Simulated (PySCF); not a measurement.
# Sb2 at other levels of theory, part 2 of 2

PySCF 2.14.0; each run moves one setting of the base script, with the edits that it forces.

### 5 CASCI

Edit 3 changes step after the SCF: analyze → casci; active space: none → 6 electrons in 6 orbitals.

Input file input.py:

```python
from pyscf import gto, scf, mcscf

mol = gto.M(
    atom='Sb 0 0 0; Sb 0 0 2.73',
    basis='sbkjc',
    ecp={'Sb': 'sbkjc'},
    charge=0,
    spin=0,
    verbose=4,
)
mf = scf.RHF(mol)
mf.kernel()
mc = mcscf.CASCI(mf, 6, 6)
mc.kernel()
mc.analyze()
mf.dip_moment()
print('orbital energies (hartree):', mf.mo_energy[..., max(0, mol.nelec[1]-3):mol.nelec[0]+3].round(4))
```

Command:

```console
> OMP_NUM_THREADS=1 python input.py
```

The log of the run:

```text
PySCF version 2.14.0

[INPUT] verbose = 4
[INPUT] num. atoms = 2
[INPUT] num. electrons = 10
[INPUT] charge = 0
[INPUT] spin (= nelec alpha-beta = 2S) = 0
[INPUT] symmetry False subgroup None
[INPUT] Mole.unit = angstrom
[INPUT] Symbol           X                Y                Z      unit          X                Y                Z       unit  Magmom
[INPUT]  1 Sb     0.000000000000   0.000000000000   0.000000000000 AA    0.000000000000   0.000000000000   0.000000000000 Bohr   0.0
[INPUT]  2 Sb     0.000000000000   0.000000000000   2.730000000000 AA    0.000000000000   0.000000000000   5.158952320063 Bohr   0.0

nuclear repulsion = 4.84594515494506
number of shells = 8
number of NR pGTOs = 40
number of NR cGTOs = 16
basis = sbkjc
ecp = {'Sb': 'sbkjc'}

******** <class 'pyscf.scf.hf.RHF'> ********
method = RHF
initial guess = minao
damping factor = 0
level_shift factor = 0
DIIS = <class 'pyscf.scf.diis.CDIIS'>
diis_start_cycle = 1
diis_space = 8
diis_damp = 0
SCF conv_tol = 1e-09
SCF conv_tol_grad = None
SCF max_cycles = 50
direct_scf = True
direct_scf_tol = 1e-13
Set gradient conv threshold to 3.16228e-05
Initial guess from minao.
init E= -9.95640836747375
  HOMO = -0.137223462601141  LUMO = -0.0409274121574737  gap/eV = 2.62035
cycle= 1 E= -10.5349051986215  delta_E= -0.578  |g|= 0.0538  |ddm|=  2.3
  HOMO = -0.294611050887336  LUMO = -0.0488516154333491  gap/eV = 6.68745
cycle= 2 E= -10.5374986947253  delta_E= -0.00259  |g|= 0.0118  |ddm|= 0.199
  HOMO = -0.287483868331566  LUMO = -0.0420055729727104  gap/eV = 6.67980
cycle= 3 E= -10.5376302950408  delta_E= -0.000132  |g|= 0.00206  |ddm|= 0.0461
  HOMO = -0.288301471743052  LUMO = -0.0426359585761045  gap/eV = 6.68490
cycle= 4 E= -10.5376352135051  delta_E= -4.92e-06  |g|= 0.000283  |ddm|= 0.00973
  HOMO = -0.288281595153417  LUMO = -0.0426234467927396  gap/eV = 6.68470
cycle= 5 E= -10.5376353036261  delta_E= -9.01e-08  |g|= 2.35e-05  |ddm|= 0.00147
  HOMO = -0.288279412311547  LUMO = -0.0426240710066511  gap/eV = 6.68462
cycle= 6 E= -10.5376353042558  delta_E= -6.3e-10  |g|= 8.79e-07  |ddm|= 0.000146
  HOMO = -0.288279349891726  LUMO = -0.0426239171326168  gap/eV = 6.68462
Extra cycle  E= -10.5376353042563  delta_E= -4.8e-13  |g|= 1.66e-07  |ddm|= 2.33e-06
converged SCF energy = -10.5376353042563

******** <class 'pyscf.mcscf.casci.CASCI'> ********
CAS (3e+3e, 6o), ncore = 2, nvir = 8
natorb = False
canonicalization = True
sorting_mo_energy = False
******** <class 'pyscf.fci.direct_spin1.FCISolver'> ********
max. cycles = 200
conv_tol = 1e-08
davidson only = False
linear dependence = 1e-12
level shift = 0.001
max iter space = 12
nroots = 1
pspace_size = 400
spin = None
Density matrix diagonal elements [1.95863797 1.78202829 1.78202829 0.22017297 0.22017297 0.03695951]
CASCI converged
CASCI E = -10.6234344485393  E(CI) = -5.43358237288980  S^2 = 0.0000000
Natural occ [1.95863797 1.78202829 1.78202829 0.22017297 0.22017297 0.03695951]
Natural orbital (expansion on meta-Lowdin AOs) in CAS space
               #1        #2        #3        #4        #5
0 Sb 5s          0.20246  -0.00000  -0.00000   0.00000   0.00000
0 Sb 6s          0.06828  -0.00000  -0.00000   0.00000  -0.00000
0 Sb 5px        -0.00000   0.29100  -0.62203   0.65039  -0.16746
0 Sb 5py        -0.00000   0.62203   0.29100   0.16746   0.65039
0 Sb 5pz        -0.67151  -0.00000  -0.00000  -0.00000  -0.00000
0 Sb 6px        -0.00000   0.07142  -0.15266   0.21426  -0.05517
0 Sb 6py        -0.00000   0.15266   0.07142   0.05517   0.21426
0 Sb 6pz        -0.05849  -0.00000   0.00000  -0.00000   0.00000
1 Sb 5s          0.20246   0.00000   0.00000   0.00000   0.00000
1 Sb 6s          0.06828  -0.00000  -0.00000   0.00000   0.00000
1 Sb 5px         0.00000   0.29100  -0.62203  -0.65039   0.16746
1 Sb 5py         0.00000   0.62203   0.29100  -0.16746  -0.65039
1 Sb 5pz         0.67151  -0.00000  -0.00000   0.00000   0.00000
1 Sb 6px         0.00000   0.07142  -0.15266  -0.21426   0.05517
1 Sb 6py         0.00000   0.15266   0.07142  -0.05517  -0.21426
1 Sb 6pz         0.05849  -0.00000   0.00000  -0.00000   0.00000
               #6
0 Sb 5s          0.18684
0 Sb 6s          0.01208
0 Sb 5px         0.00000
0 Sb 5py         0.00000
0 Sb 5pz         0.55579
0 Sb 6px        -0.00000
0 Sb 6py        -0.00000
0 Sb 6pz         0.39501
1 Sb 5s         -0.18684
1 Sb 6s         -0.01208
1 Sb 5px        -0.00000
1 Sb 5py         0.00000
1 Sb 5pz         0.55579
1 Sb 6px        -0.00000
1 Sb 6py         0.00000
1 Sb 6pz         0.39501
<mo_coeff-mcscf|mo_coeff-hf>  1      1        1.00000000
<mo_coeff-mcscf|mo_coeff-hf>  2      2        1.00000000
<mo_coeff-mcscf|mo_coeff-hf>  3      3        1.00000000
<mo_coeff-mcscf|mo_coeff-hf>  4      4        1.00000000
<mo_coeff-mcscf|mo_coeff-hf>  5      5        1.00000000
<mo_coeff-mcscf|mo_coeff-hf>  6      6        1.00000000
<mo_coeff-mcscf|mo_coeff-hf>  7      7        1.00000000
<mo_coeff-mcscf|mo_coeff-hf>  8      8        1.00000000
<mo_coeff-mcscf|mo_coeff-hf>  9      9        0.99999516
<mo_coeff-mcscf|mo_coeff-hf>  10     10       0.99458629
<mo_coeff-mcscf|mo_coeff-hf>  11     11       0.99458629
<mo_coeff-mcscf|mo_coeff-hf>  12     12       0.98551795
<mo_coeff-mcscf|mo_coeff-hf>  13     13       0.98551795
<mo_coeff-mcscf|mo_coeff-hf>  14     14       0.99999965
<mo_coeff-mcscf|mo_coeff-hf>  15     15       0.99999516
<mo_coeff-mcscf|mo_coeff-hf>  16     16       0.99999965
** Largest CI components **
  [alpha occ-orbitals] [beta occ-orbitals]            CI coefficient
  [0 1 2]              [0 1 2]                         0.884434153317
  [0 1 3]              [0 1 3]                        -0.197166271119
  [0 2 4]              [0 2 4]                        -0.197166271119
  [0 3 4]              [0 3 4]                         0.111744797219
 ** Mulliken pop on meta-lowdin orthogonal AOs  **
 ** Mulliken pop  **
pop of  0 Sb 5s           1.90051
pop of  0 Sb 6s           0.01802
pop of  0 Sb 5px          0.93970
pop of  0 Sb 5py          0.93970
pop of  0 Sb 5pz          1.06449
pop of  0 Sb 6px          0.06140
pop of  0 Sb 6py          0.06140
pop of  0 Sb 6pz          0.01477
pop of  1 Sb 5s           1.90051
pop of  1 Sb 6s           0.01802
pop of  1 Sb 5px          0.93970
pop of  1 Sb 5py          0.93970
pop of  1 Sb 5pz          1.06449
pop of  1 Sb 6px          0.06140
pop of  1 Sb 6py          0.06140
pop of  1 Sb 6pz          0.01477
 ** Mulliken atomic charges  **
charge of    0Sb =      0.00000
charge of    1Sb =     -0.00000
Mulliken spin population analysis on meta-Lowdin AOs:
 ** Mulliken pop on meta-lowdin orthogonal AOs  **
 ** Mulliken pop  **
pop of  0 Sb 5s          -0.00000
pop of  0 Sb 6s          -0.00000
pop of  0 Sb 5px          0.00000
pop of  0 Sb 5py          0.00000
pop of  0 Sb 5pz          0.00000
pop of  0 Sb 6px          0.00000
pop of  0 Sb 6py          0.00000
pop of  0 Sb 6pz          0.00000
pop of  1 Sb 5s           0.00000
pop of  1 Sb 6s           0.00000
pop of  1 Sb 5px         -0.00000
pop of  1 Sb 5py         -0.00000
pop of  1 Sb 5pz         -0.00000
pop of  1 Sb 6px         -0.00000
pop of  1 Sb 6py         -0.00000
pop of  1 Sb 6pz         -0.00000
 ** Mulliken atomic charges  **
charge of    0Sb =      5.00000
charge of    1Sb =      5.00000
spop of 0 Sb 5s        -0.00000
spop of 0 Sb 6s        -0.00000
spop of 0 Sb 5px        0.00000
spop of 0 Sb 5py        0.00000
spop of 0 Sb 5pz        0.00000
spop of 0 Sb 6px        0.00000
spop of 0 Sb 6py        0.00000
spop of 0 Sb 6pz        0.00000
spop of 1 Sb 5s         0.00000
spop of 1 Sb 6s         0.00000
spop of 1 Sb 5px       -0.00000
spop of 1 Sb 5py       -0.00000
spop of 1 Sb 5pz       -0.00000
spop of 1 Sb 6px       -0.00000
spop of 1 Sb 6py       -0.00000
spop of 1 Sb 6pz       -0.00000
Mulliken atomic spins:
spin of  0Sb =      0.00000
spin of  1Sb =     -0.00000
Dipole moment(X, Y, Z, Debye):  0.00000, -0.00000, -0.00000
orbital energies (hartree): [-0.3339 -0.2883 -0.2883 -0.0426 -0.0426  0.0595]
```

Run time: 1.3 s. Hardware: 1 thread of Arm Neoverse N1, shared host.

Outcome: E(SCF) = -10.537635 Eh (no change), 6 cycles, E(CAS) − E(SCF) = -0.08580 Eh, μ = 0.00 D (of the SCF density).

Natural occupations of the active orbitals: 1.96, 1.78, 1.78, 0.22, 0.22, 0.04. 4 lie more than 0.1 from a whole number, so several configurations matter.

### 6 Pw91 (RKS)

Edit 4 changes functional: none (Hartree–Fock) → pw91; SCF type: RHF → RKS.

Input file input.py:

```python
from pyscf import gto, dft

mol = gto.M(
    atom='Sb 0 0 0; Sb 0 0 2.73',
    basis='sbkjc',
    ecp={'Sb': 'sbkjc'},
    charge=0,
    spin=0,
    verbose=4,
)
mf = dft.RKS(mol, xc='pw91')
mf.kernel()
mf.mulliken_pop()
mf.dip_moment()
print('orbital energies (hartree):', mf.mo_energy[..., max(0, mol.nelec[1]-3):mol.nelec[0]+3].round(4))
```

Command:

```console
> OMP_NUM_THREADS=1 python input.py
```

The log of the run:

```text
PySCF version 2.14.0

[INPUT] verbose = 4
[INPUT] num. atoms = 2
[INPUT] num. electrons = 10
[INPUT] charge = 0
[INPUT] spin (= nelec alpha-beta = 2S) = 0
[INPUT] symmetry False subgroup None
[INPUT] Mole.unit = angstrom
[INPUT] Symbol           X                Y                Z      unit          X                Y                Z       unit  Magmom
[INPUT]  1 Sb     0.000000000000   0.000000000000   0.000000000000 AA    0.000000000000   0.000000000000   0.000000000000 Bohr   0.0
[INPUT]  2 Sb     0.000000000000   0.000000000000   2.730000000000 AA    0.000000000000   0.000000000000   5.158952320063 Bohr   0.0

nuclear repulsion = 4.84594515494506
number of shells = 8
number of NR pGTOs = 40
number of NR cGTOs = 16
basis = sbkjc
ecp = {'Sb': 'sbkjc'}

******** <class 'pyscf.dft.rks.RKS'> ********
method = RKS
initial guess = minao
damping factor = 0
level_shift factor = 0
DIIS = <class 'pyscf.scf.diis.CDIIS'>
diis_start_cycle = 1
diis_space = 8
diis_damp = 0
SCF conv_tol = 1e-09
SCF conv_tol_grad = None
SCF max_cycles = 50
direct_scf = True
direct_scf_tol = 1e-13
XC library pyscf.dft.libxc version 7.0.0
    S. Lehtola, C. Steigemann, M. J.T. Oliveira, and M. A.L. Marques.,  SoftwareX 7, 1–5 (2018)
XC functionals = pw91
    J. P. Perdew. In P. Ziesche and H. Eschrig, editors, Proceedings of the 75. WE-Heraeus-Seminar and 21st Annual International Symposium on Electronic Structure of Solids, 11. Berlin, 1991. Akademie Verlag.
    J. P. Perdew, J. A. Chevary, S. H. Vosko, K. A. Jackson, M. R. Pederson, D. J. Singh, and C. Fiolhais.,  Phys. Rev. B 46, 6671 (1992)
    J. P. Perdew, J. A. Chevary, S. H. Vosko, K. A. Jackson, M. R. Pederson, D. J. Singh, and C. Fiolhais.,  Phys. Rev. B 48, 4978 (1993)
    J. P. Perdew. In P. Ziesche and H. Eschrig, editors, Proceedings of the 75. WE-Heraeus-Seminar and 21st Annual International Symposium on Electronic Structure of Solids, 11. Berlin, 1991. Akademie Verlag.
    J. P. Perdew, J. A. Chevary, S. H. Vosko, K. A. Jackson, M. R. Pederson, D. J. Singh, and C. Fiolhais.,  Phys. Rev. B 46, 6671 (1992)
    J. P. Perdew, J. A. Chevary, S. H. Vosko, K. A. Jackson, M. R. Pederson, D. J. Singh, and C. Fiolhais.,  Phys. Rev. B 48, 4978 (1993)
radial grids:
    Treutler-Ahlrichs [JCP 102, 346 (1995); DOI:10.1063/1.469408] (M4) radial grids

becke partition: Becke, JCP 88, 2547 (1988); DOI:10.1063/1.454033
pruning grids: <function nwchem_prune>
grids dens level: 3
symmetrized grids: False
atomic radii adjust function: <function treutler_atomic_radii_adjust>
small_rho_cutoff = 0
Set gradient conv threshold to 3.16228e-05
Initial guess from minao.
tot grids = 43920
init E= -10.6493870357975
  HOMO = -0.150161905483195  LUMO = -0.0852559160903844  gap/eV = 1.76618
cycle= 1 E= -10.915040367815  delta_E= -0.266  |g|= 0.126  |ddm|=  2.3
  HOMO = -0.243361880328582  LUMO = -0.174346049181416  gap/eV = 1.87802
cycle= 2 E= -10.9258879826435  delta_E= -0.0108  |g|= 0.052  |ddm|= 0.678
  HOMO = -0.215254847034939  LUMO = -0.148385764952794  gap/eV = 1.81960
cycle= 3 E= -10.9281820731948  delta_E= -0.00229  |g|= 0.00214  |ddm|= 0.205
  HOMO = -0.214958974402929  LUMO = -0.147876672567688  gap/eV = 1.82540
cycle= 4 E= -10.9281858362958  delta_E= -3.76e-06  |g|= 7.11e-05  |ddm|= 0.00749
  HOMO = -0.214906360619183  LUMO = -0.14782923795869  gap/eV = 1.82526
cycle= 5 E= -10.9281858405913  delta_E= -4.3e-09  |g|= 2.27e-06  |ddm|= 0.000264
  HOMO = -0.214905983840672  LUMO = -0.147828720598635  gap/eV = 1.82527
cycle= 6 E= -10.9281858405964  delta_E= -5.07e-12  |g|= 1.65e-08  |ddm|= 1e-05
  HOMO = -0.21490598551157  LUMO = -0.147828721143477  gap/eV = 1.82527
Extra cycle  E= -10.9281858405964  delta_E= 1.42e-14  |g|= 8.1e-09  |ddm|= 9.67e-08
converged SCF energy = -10.9281858405964
 ** Mulliken pop  **
pop of  0 Sb 5s           1.72685
pop of  0 Sb 6s           0.28683
pop of  0 Sb 5px          0.75151
pop of  0 Sb 5py          0.75151
pop of  0 Sb 5pz          0.92512
pop of  0 Sb 6px          0.24849
pop of  0 Sb 6py          0.24849
pop of  0 Sb 6pz          0.06120
pop of  1 Sb 5s           1.72685
pop of  1 Sb 6s           0.28683
pop of  1 Sb 5px          0.75151
pop of  1 Sb 5py          0.75151
pop of  1 Sb 5pz          0.92512
pop of  1 Sb 6px          0.24849
pop of  1 Sb 6py          0.24849
pop of  1 Sb 6pz          0.06120
 ** Mulliken atomic charges  **
charge of    0Sb =      0.00000
charge of    1Sb =     -0.00000
Dipole moment(X, Y, Z, Debye): -0.00000, -0.00000, -0.00000
orbital energies (hartree): [-0.2378 -0.2149 -0.2149 -0.1478 -0.1478 -0.0555]
```

Wall time 1.4 s (1 thread of Arm Neoverse N1, shared host).

This run: E(SCF) = -10.928186 Eh, 6 cycles, μ = 0.00 D.

### 7 Comparison

What follows sums up all 2 parts.

| run | E(SCF) (hartree) | from base (eV) | cycles | gap (eV) | after the SCF |
| --- | --- | --- | --- | --- | --- |
| base | -10.537635 | 0 | 6 | 6.69 | n/a |
| MP2 | -10.537635 | 0.0000 | 6 | 6.69 | MP2 correlation -3.579 eV |
| CASSCF | -10.537635 | 0.0000 | 6 | 6.69 | CASSCF correlation -3.215 eV |
| CASCI | -10.537635 | 0.0000 | 6 | 6.69 | CASCI correlation -2.335 eV |
| pw91 (RKS) | -10.928186 | not comparable | 6 | 1.83 | n/a |

Wall time on 1 thread of Arm Neoverse N1, shared host, start-up included: base 0.98 s; MP2 1.1 s; CASSCF 2.1 s; CASCI 1.3 s; pw91 (RKS) 1.4 s.

Total energies of different functionals can't be compared with each other; differences within one functional can.
